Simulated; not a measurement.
# Co2NiSe4: from the listed structure to its properties

The task, for Co2NiSe4: find the equilibrium cell.

Method: DFT r2SCAN, scalar-relativistic, plane waves, PAW.

### Step 1. Starting point

It takes space group C2/m (No. 12, monoclinic). Conventional cell: a = 12.226 Å, b = 3.544 Å, c = 6.118 Å, α = 90.00°, β = 119.19°, γ = 90.00°. Around Co (site symmetry m) lie 6 Se at 2.33 to 2.47 Å. Ni (site symmetry 2/m) is surrounded by 6 Se at 2.47 to 2.49 Å and 2 Co at 2.78 Å. Around Se (site symmetry m) lie 3 Co at 2.33 to 2.37 Å and 1 Ni at 2.47 Å. Around Se (site symmetry m) lie 3 Co at 2.42 to 2.47 Å and 2 Ni at 2.49 Å.

Coordinates:

```
Co Ni Se
1.0
     6.11291   -1.77195    0.00000
     6.11291    1.77195    0.00000
    -2.98377    0.00000    5.34138
Co Ni Se
2 1 4
Cartesian
  2.3547 0.0000 1.4722
  6.8874 0.0000 3.8692
  0.0000 0.0000 0.0000
  0.2053 0.0000 2.4597
  9.0367 0.0000 2.8817
  4.3702 0.0000 0.1365
  4.8718 0.0000 5.2049
```

The structure comes from the Materials Project (structure only).

### Step 2. A first look at the start

input.yaml

```yaml
crystal:
  lattice:
    - [6.1129115603, -1.77194528, 0.0]
    - [6.1129115603, 1.77194528, 0.0]
    - [-2.9837682343, 0.0, 5.3413840134]
  atoms:
    - { symbol: Co, position: [0.25986448, 0.25986448, 0.27561865] }
    - { symbol: Co, position: [0.74013552, 0.74013552, 0.72438135] }
    - { symbol: Ni, position: [0.0, 0.0, 0.0], spin: 2.0 }
    - { symbol: Se, position: [0.12918035, 0.12918035, 0.46049716] }
    - { symbol: Se, position: [0.87081965, 0.87081965, 0.53950284] }
    - { symbol: Se, position: [0.36369462, 0.36369462, 0.02555858] }
    - { symbol: Se, position: [0.63630538, 0.63630538, 0.97444142] }
basis:
  ecutwfc: 500
kpoints:
  mp_grid: { grid: [6, 6, 4] }
hamiltonian:
  xc: r2scan
scf:
  occupations: { method: gaussian, width: 0.1 }
  lower_state_search: "off"
output:
  forces: true
  stress: true
  eigenvalues: true
  populations: true
magnetization:
  spin_polarized: true
```

On the command line:

```
$ dft run input.yaml --threads 2 --pin off --max-ram 5120MiB --backend cpu --events-out ev --progress --plain --runs-dir out
```

Output, shortened:

```text
Warning: RAYON_NUM_THREADS=2 ignored (pool sized by the plan → 2); use --threads N
[...]
Pseudopotentials: kind: paw
Pseudopotential: Co, paw, valence charge 17, recommended cutoff 500 eV (meta_gga), Co.paw
Pseudopotential: Ni, paw, valence charge 18, recommended cutoff 500 eV (meta_gga), Ni.paw
Pseudopotential: Se, paw, valence charge 16, recommended cutoff 500 eV (meta_gga), Se.paw
Functional definition: r2SCAN
[...]
Crystal: 7 atoms, lattice volume = 115.713 Å³
Basis set: ecut = 500 eV, 2947 PW (Γ), exchange–correlation on 192×192×180 points (64 copies of the dense FFT grid, shifted against one another)
Bands: 71, of which v1, the nominal top of the filled ones, is band 58 counted from 1 (57 counted from 0)
Symmetry: 4 space group operations
Space group: C2/m (ITA 12), of the structure as read, at distance tolerance 4.9e-5 Å
Magnetic group: BNS 12.58 (UNI 65), of the structure as read, at distance tolerance 4.9e-5 Å
k-points: 47 of 144
[...]
Starting moments: Σ|m| = 2 μB on 1 of 7 sites
[...]
SCF iter   1: F=-37901.709793 eV  HF=-38034.080535 eV  |F-HF|=1.32e2  |Δ(HF+E_count)|=         —  Δρ=1.77e-1 (↑1.64e-1 ↓1.77e-1)  dr2=1.43e2  dr2_τ=2.26e-1  dr2_m=2.34e-1  M=1.903 μB ∫|m|=2.422 μB  β_m=0.30  ethr=3.10e-3  ⟨swp⟩=5.5  Hψ=22982  notcnv=0  defer=39
[...]
spin=Collinear: Kerker preconditioning applied to the charge; magnetization (m = ρ↑ − ρ↓) channel mixes plain (no charge-response kernel on spin).
[...]
this state was not tested for a lower state beside it, because the mixer in use, unlike msr1, does not test its closes by its own steps (another_mixer; see scf.mixing.algorithm and scf.lower_state_search)
SCF converged after 28 iterations
Magnetization: 0.8658 μB (58.4329 up, 57.5671 down)
Absolute magnetization: 1.0345 μB (∫|ρ↑−ρ↓|, with the PAW one-centre terms)
Spin contamination: 0.1085 ħ² per cell (⟨S²⟩ above its minimum at these occupations)
[...]
Free energy (F): -38023.051531 eV
[...]
E sigma→0 (E₀):  -38023.044544 eV
Entropy (-TS):   -0.013975 eV (-1.996 meV/atom)
Fermi energy:    12.875885 eV
[...]
--- Forces (eV/Å), atoms counted from 1 ---
  atom   1  Co    -0.03291049     0.00000000    -0.05180211
  atom   2  Co     0.03291049     0.00000000     0.05180211
  atom   3  Ni     0.00000000     0.00000000     0.00000000
  atom   4  Se    -0.00636804     0.00000000    -0.03166962
  atom   5  Se     0.00636804     0.00000000     0.03166962
  atom   6  Se     0.01070751     0.00000000    -0.03351989
  atom   7  Se    -0.01070751     0.00000000     0.03351989
[...]
--- Stress (GPa, compression-positive) ---
        0.128867       0.000000       0.123875
        0.000000       0.071419       0.000000
        0.123834       0.000000       0.102277
  P = ⅓ Tr σ = 0.1009 GPa (1.009 kbar)
--- Band table (eV; the first three rows and the last of 94) ---
[...]
--- Löwdin populations: 7 sites ---
  site symbol       q [e]    m [muB]
     0     Co     16.4719     0.0030
     1     Co     16.4719     0.0030
     2     Ni     17.3440     0.6981
     3     Se     16.2198     0.0398
     4     Se     16.2198     0.0398
     5     Se     16.3492     0.0437
     6     Se     16.3492     0.0437
  spilling = 0.004951 (of n_electrons = 116.000000)
```

Wall time 1.9 min (2 threads of Arm Neoverse V2, shared host); peak memory 1.3 GiB.

By site:

| atom | moment in the atom's sphere (μB) | Löwdin electrons |
| --- | --- | --- |
| Co1 | 0.01 | 16.47 |
| Co2 | 0.01 | 16.47 |
| Ni3 | 0.73 | 17.34 |
| Se4 | 0.02 | 16.22 |
| Se5 | 0.02 | 16.22 |
| Se6 | 0.02 | 16.35 |
| Se7 | 0.02 | 16.35 |

The Löwdin counts miss 0.57 of the 116 electrons, which the atomic orbitals do not span, so they are no charges.

The probe gives pressure 0.1 GPa, largest force 0.06 eV/Å, gap on this mesh none (metal). The gap decides the next run's mesh: 10×10×8 points.

[end of part 1 of 2]
